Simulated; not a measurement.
CS2:

```
CELL_PARAMETERS angstrom
3.64579 -2.99431 0.00000
3.64579 2.99431 0.00000
0.00000 0.00000 9.85126
ATOMIC_POSITIONS crystal
S 0.18152 0.81848 0.88687
S 0.31848 0.68152 0.38687
S 0.68152 0.31848 0.61313
S 0.81848 0.18152 0.11313
C 0.50000 0.50000 0.50000
C 0.00000 0.00000 0.00000
```

The cell comes from a database or a generator and needn't be the stable form of this composition.

- Program: an electronic-structure code
- Task: relaxation of cell and atoms
- Functional: PBEsol
- Dispersion: D3(BJ)
- Potentials or basis: built-in PAW
- Cutoff: 420 eV (not typed: the program's choice for these potentials)
- k mesh: 6 × 6 × 3
- Occupations: fermi-dirac, width 0.05 eV
- Spin: no spin polarisation

At the start: volume 35.85 Å³/atom.

Problem. How do energy, volume and symmetry change on relaxing?

Solution. It ends after 16 steps and the volume is 22.71 Å³/atom (-36.7 %); space group Cmce (No. 64, to 0.05 Å).

Step by step:
| step | energy change (eV) | largest force (eV/Å) | volume (Å³) |
| --- | --- | --- | --- |
| 1 | 0.0000 | 0.0950 | 215.09 |
| 2 | -0.0705 | 0.1024 | 199.68 |
| 3 | -0.1422 | 0.1070 | 184.87 |
| 4 | -0.2554 | 0.2944 | 160.86 |
| 5 | -0.3252 | 0.0301 | 141.69 |
| 6 | -0.3310 | 0.0086 | 139.45 |
| 7 | -0.3341 | 0.0195 | 134.77 |
| 8 | -0.3349 | 0.0287 | 136.58 |
| 9 | -0.3353 | 0.0043 | 137.05 |
| 10 | -0.3355 | 0.1083 | 137.22 |
| 11 | -0.3354 | 0.0830 | 137.72 |
| 12 | -0.3359 | 0.0006 | 137.43 |
| 13 | -0.3287 | 0.0017 | 137.43 |
| 14 | -0.3294 | 0.0017 | 136.39 |
| 15 | -0.3295 | 0.0050 | 136.25 |
| 16 | -0.3290 | 0.0050 | 136.25 |

Final structure:
```xyz
6
Lattice="2.9107 -2.6042 0.0000 2.9107 2.6042 0.0000 0.0000 0.0000 8.9872" Properties=species:S:1:pos:R:3 pbc="T T T"
S     2.9107    1.5597    7.8302
S     2.9107    1.0445    3.3366
S     2.9107   -1.0445    5.6505
S     2.9107   -1.5597    1.1569
C     2.9107    0.0000    4.4936
C     0.0000    0.0000    0.0000
```

Caveat: the volume moved by over 15 %; the plane-wave basis is chosen anew once the cell has moved, so the energies of steps on either side of that aren't comparable; the PAW data sets come from PBE, with cores solved anew for the run's functional, which leaves a small shift of forces and pressure.

Run time: a run of the PBEsol+D3(BJ) cell relaxation behind this (6 atoms in its input) needed 2 min of wall time on one thread of Intel Xeon at 2.3 GHz, with a peak memory of 0.5 GiB. Launch command: `dft run input.yaml --threads 1 --pin off --max-ram 3584MiB --backend cpu --events-out ev --progress --plain --runs-dir out`. The host was shared, so the time is rough. The program was a development build.
